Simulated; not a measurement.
# ScHg: response to strain

Aim: deform ScHg (equal xx and yy strain of +1 %) and compute stress, forces and field gradients with LAPW, PAW and all-electron datasets made for the crystal.

Program: an electronic-structure code. Level of theory: DFT PBEsol, scalar-relativistic. These are calculated values, not measurements.

**1. Starting point**

Symmetry: Pm-3m, No. 221, cubic system. The conventional cell has a = 3.480 Å, b = 3.480 Å, c = 3.480 Å, α = 90.00°, β = 90.00°, γ = 90.00°. Sc (site symmetry m-3m) has 8 Hg at 3.01 Å as nearest neighbours. Hg (site symmetry m-3m) is surrounded by 8 Sc at 3.01 Å.

As a file:

```
CELL_PARAMETERS angstrom
3.48000 0.00000 0.00000
0.00000 3.48000 0.00000
0.00000 0.00000 3.48000
ATOMIC_POSITIONS crystal
Sc 0.50000 0.50000 0.50000
Hg 0.00000 0.00000 0.00000
```

Atoms are numbered in the order of the input: Sc1, Hg2.

**2. The deformed structure**

Space group Pm-3m before, P4/mmm after.

**3. LAPW, all electrons**

input.yaml reads:

```yaml
crystal:
  lattice:
    - [3.5148, 0.0, 0.0]
    - [0.0, 3.5148, 0.0]
    - [0.0, 0.0, 3.48]
  atoms:
    - { symbol: Sc, position: [0.5, 0.5, 0.5] }
    - { symbol: Hg, position: [0.0, 0.0, 0.0] }
kpoints:
  mp_grid: { grid: [12, 12, 12] }
  band_path:
    path:
      - [0.0, 0.0, 0.0]
      - [0.0, 0.5, 0.0]
      - [0.5, 0.5, 0.0]
      - [0.0, 0.0, 0.0]
      - [0.0, 0.0, 0.5]
      - [0.0, 0.5, 0.5]
      - [0.5, 0.5, 0.5]
      - [0.0, 0.0, 0.5]
      - [0.0, 0.5, 0.0]
    npoints: 5
scf:
  occupations: { method: fermi_dirac, width: 0.08 }
hamiltonian:
  xc: pbesol
  pseudopotentials: { kind: all_electron, lapw: { basis_error: 0.0005 } }
output:
  forces: true
  stress: true
  eigenvalues: true
```

Run with:

```bash
$ dft run input.yaml --threads 1 --pin off --max-ram 3072MiB --backend cpu --events-out ev --progress --plain --runs-dir out
```

Standard output (excerpt; [...] marks lines left out):

```text
LAPW: plane waves up to 7.615 Å⁻¹, error target 5.0e-4 eV per atom; small_component_spin mean_spin; Sc in spheres of 1.469 Å, 11 of its electrons in bands, Dirac shells []; Hg in spheres of 1.565 Å, 34 of its electrons in bands, Dirac shells []
[...]
Pseudopotentials: kind: all_electron
Pseudopotential: Sc, LAPW, valence charge 11, Koelling and Harmon's equation, gaussian nucleus
Pseudopotential: Hg, LAPW, valence charge 34, Koelling and Harmon's equation, gaussian nucleus
Functional definition: PBEsol
[...]
Crystal: 2 atoms, lattice volume = 42.991 Å³
Basis set: ecut = 220.9270375692492 eV, 325 PW (Γ), exchange–correlation at level 2
Bands: 27, of which v1, the nominal top of the filled ones, is band 23 counted from 1 (22 counted from 0)
Symmetry: 16 space group operations
Space group: P4/mmm (ITA 123), of the structure as read, at distance tolerance 3.5e-5 Å
k-points: 196 of 1728
[...]
SCF iter   1: F=—  HF=-554457.119786 eV  |F-HF|=—  |Δ(HF+E_count)|=         —  Δρ=1.82e-2  dr2=1.60e-1  ethr=3.54e-4  ⟨swp⟩=2.7  Hψ=34328  notcnv=0
[...]
the basis was enlarged: its passes take 261.6 KiB over the memory plan, 1 of 1 planned eigensolver slots
[...]
SCF iter   9: F=-554456.653285 eV  HF=-554456.653285 eV  |F-HF|=2.43e-8  |Δ(HF+E_count)|=   1.86e-9  Δρ=7.97e-6  dr2=5.08e-8  ethr=2.01e-9  ⟨swp⟩=2.0  Hψ=16157  notcnv=0
[...]
NSCF: frozen V_eff on 41 k-points
SCF converged after 9 iterations
Free energy (F): -554456.653285 eV
[...]
E sigma→0 (E₀):  -554456.630291 eV
Entropy (-TS):   -0.045989 eV (-22.994 meV/atom)
Fermi energy:    16.006458 eV
[...]
--- Forces (eV/Å), atoms counted from 1 ---
  atom   1  Sc    -0.00000000     0.00000000     0.00000000
  atom   2  Hg    -0.00000000    -0.00000000     0.00000000
[...]
--- Stress (GPa, compression-positive) ---
       -2.618350       0.000000       0.000000
        0.000000      -2.618350       0.000000
        0.000000       0.000000      -2.269453
  P = ⅓ Tr σ = -2.5021 GPa (-25.021 kbar)
--- Band table (eV; the first three rows and the last of 196) ---
  k-point 0: bands = ["-99.4908", "-77.5165", "-77.5033", "-77.5033", "-77.5031", "-77.4928", "-77.4928", "-77.4926", "-47.8446", "-47.8446", "-47.8433", "-33.9078", "-12.5664", "-12.5664", "-12.5577", "7.5038", "8.0910", "8.1019", "8.8943", "8.9132", "8.9132", "16.3205", "16.3445", [...]
[...]
```

It took 32 s on 1 thread of Intel Xeon 6975P-C (Granite Rapids), shared host; peak memory 0.75 GiB.

This run gives: pressure -2.50 GPa; no gap.

**4. PAW on the default files**

input.yaml reads:

```yaml
crystal:
  lattice:
    - [3.5148, 0.0, 0.0]
    - [0.0, 3.5148, 0.0]
    - [0.0, 0.0, 3.48]
  atoms:
    - { symbol: Sc, position: [0.5, 0.5, 0.5] }
    - { symbol: Hg, position: [0.0, 0.0, 0.0] }
kpoints:
  mp_grid: { grid: [12, 12, 12] }
scf:
  occupations: { method: fermi_dirac, width: 0.08 }
hamiltonian:
  xc: pbesol
  pseudopotentials: { kind: paw }
output:
  forces: true
  stress: true
  eigenvalues: true
  efg: { contact_densities: true }
```

Run with:

```bash
$ dft run input.yaml --threads 1 --pin off --max-ram 3072MiB --backend cpu --events-out ev --progress --plain --runs-dir out
```

Standard output (excerpt; [...] marks lines left out):

```text
Hg: output.efg is read without spin–orbit coupling, which moves field gradients at and beside such atoms by some per cent and up to a factor of two; PAW files take it under magnetization.noncollinear and magnetization.spin_orbit
[...]
Pseudopotentials: kind: paw
Pseudopotential: Sc, paw, valence charge 11, recommended cutoff 420 eV (normal)
Pseudopotential: Hg, paw, valence charge 20, recommended cutoff 420 eV (normal)
Functional definition: PBEsol
[...]
Crystal: 2 atoms, lattice volume = 42.991 Å³
Basis set: ecut = 420 eV, 839 PW (Γ), exchange–correlation on 48×48×48 points (8 copies of the dense FFT grid, shifted against one another)
Bands: 20, of which v1, the nominal top of the filled ones, is band 16 counted from 1 (15 counted from 0)
Symmetry: 16 space group operations
Space group: P4/mmm (ITA 123), of the structure as read, at distance tolerance 3.5e-5 Å
k-points: 196 of 1728
[...]
  atom   2  Hg    -0.00000000    -0.00000000     0.00000000
[...]
--- Stress (GPa, compression-positive) ---
       -2.626455       0.000000       0.000000
        0.000000      -2.626455       0.000000
        0.000000       0.000000      -2.276943
  P = ⅓ Tr σ = -2.5100 GPa (-25.100 kbar)
--- PAW observables at the nuclei: V_zz in 10²¹ V/m², potentials from the cell's mean, atoms counted from 1 ---
  atom   1  Sc V_zz =    -0.066405   η = 0.0000   by run symmetry: allowed
            electrostatic potential = -2373.889835 V   contact ρ = 48427.084064 e/Å³
  atom   2  Hg V_zz =    +0.262904   η = 0.0000   by run symmetry: allowed
            electrostatic potential = -16793.282239 V   contact ρ = 14111827.618795 e/Å³
--- Band table (eV; the first three rows and the last of 196) ---
  k-point 0: bands = ["-101.3951", "-49.7454", "-49.7454", "-49.7440", "-35.8030", "-14.4635", "-14.4635", "-14.4548", "5.6064", "6.1944", "6.2053", "6.9968", "7.0157", "7.0157", "14.4239", "14.4480", "16.5264", "16.5469", "16.5469", "18.8636"]
[...]
```

Wall time 5.2 s (1 thread of Intel Xeon 6975P-C (Granite Rapids), shared host); peak memory 0.55 GiB.

Result: pressure -2.51 GPa; no gap; Vzz Sc1 -0.07 (η = 0.00), Hg2 0.26 (η = 0.00) (10²¹ V/m²).

**5. Datasets made for this crystal**

Changes to input.yaml since step 4:

```diff
@@ -14,3 +14,3 @@
   xc: pbesol
-  pseudopotentials: { kind: paw }
+  pseudopotentials: { kind: all_electron, datasets: crystal }
 output:
```

Run with:

```bash
$ dft run input.yaml --threads 1 --pin off --max-ram 3072MiB --backend cpu --events-out ev --progress --plain --runs-dir out
```

Standard output (excerpt; [...] marks lines left out):

```text
[...]
band count auto-derived: 21 (N_el = 31.0; filled up to band 16; 20 by the electrons, moments and atoms)
Hg: output.efg is read without spin–orbit coupling, which moves field gradients at and beside such atoms by some per cent and up to a factor of two; PAW files take it under magnetization.noncollinear and magnetization.spin_orbit
[...]
Pseudopotentials: kind: all_electron
Pseudopotential: Sc, paw, valence charge 11, recommended cutoff 260 eV (normal), Koelling and Harmon's equation, gaussian nucleus
Pseudopotential: Hg, paw, valence charge 20, recommended cutoff 260 eV (normal), Koelling and Harmon's equation, gaussian nucleus
Functional definition: PBEsol
[...]
Crystal: 2 atoms, lattice volume = 42.991 Å³
Basis set: ecut = 260 eV, 437 PW (Γ), exchange–correlation on 40×40×40 points (8 copies of the dense FFT grid, shifted against one another)
[...]
  atom   1  Sc     0.00000000     0.00000000     0.00000000
  atom   2  Hg    -0.00000000    -0.00000000     0.00000000
[...]
--- Stress (GPa, compression-positive) ---
       -2.617125       0.000000       0.000000
        0.000000      -2.617125       0.000000
        0.000000       0.000000      -2.268395
  P = ⅓ Tr σ = -2.5009 GPa (-25.009 kbar)
--- PAW observables at the nuclei: V_zz in 10²¹ V/m², potentials from the cell's mean, atoms counted from 1 ---
  atom   1  Sc V_zz =    -0.064524   η = 0.0000   by run symmetry: allowed
            electrostatic potential = -2372.485654 V   contact ρ = 48472.447490 e/Å³
  atom   2  Hg V_zz =    +0.264642   η = 0.0000   by run symmetry: allowed
            electrostatic potential = -16790.225928 V   contact ρ = 14102853.607820 e/Å³
--- Band table (eV; the first three rows and the last of 196) ---
  k-point 0: bands = ["-99.4906", "-47.8444", "-47.8444", "-47.8431", "-33.9075", "-12.5661", "-12.5661", "-12.5574", "7.5037", "8.0909", "8.1019", "8.8945", "8.9134", "8.9134", "16.3206", "16.3447", "18.4228", "18.4433", "18.4433"]
[...]
```

It took 18 s on 1 thread of Intel Xeon 6975P-C (Granite Rapids), shared host; peak memory 0.75 GiB.

Result: pressure -2.50 GPa; no gap; Vzz Sc1 -0.06 (η = 0.00), Hg2 0.26 (η = 0.00) (10²¹ V/m²).

**6. Stress and forces compared**

Stress (GPa, compression positive):

| method | xx | yy | zz | yz | xz | xy |
| --- | --- | --- | --- | --- | --- | --- |
| LAPW | -2.62 | -2.62 | -2.27 | 0.00 | 0.00 | 0.00 |
| PAW | -2.63 | -2.63 | -2.28 | 0.00 | 0.00 | 0.00 |
| crystal datasets | -2.62 | -2.62 | -2.27 | 0.00 | 0.00 | 0.00 |

| method | pressure (GPa) | Vzz Sc1 (10²¹ V/m²) | Vzz Hg2 (10²¹ V/m²) | SCF cycles, all passes |
| --- | --- | --- | --- | --- |
| LAPW | -2.50 | – | – | 9 |
| PAW | -2.51 | -0.07 | 0.26 | 6 |
| crystal datasets | -2.50 | -0.06 | 0.26 | 9 |

**7. Summary of results**

| quantity | value |
| --- | --- |
| pressure | LAPW -2.50, PAW -2.51, crystal datasets -2.50 GPa |
| largest shear or deviatoric stress (LAPW) | 0.23 GPa |

**Reading.** The largest part of the stress beyond the pressure is 0.23 GPa in size, in the zz component; the atoms are carried along and not relaxed. No run of the undeformed cell stands beside it, so the pressure holds what the given cell had before the change. PAW: stress within 0.01 GPa of LAPW. Crystal datasets: stress within 0.01 GPa of LAPW. Spin-orbit coupling is left out, though the cell holds Hg; in elements this heavy it can shift bands and gaps by tenths of an eV.
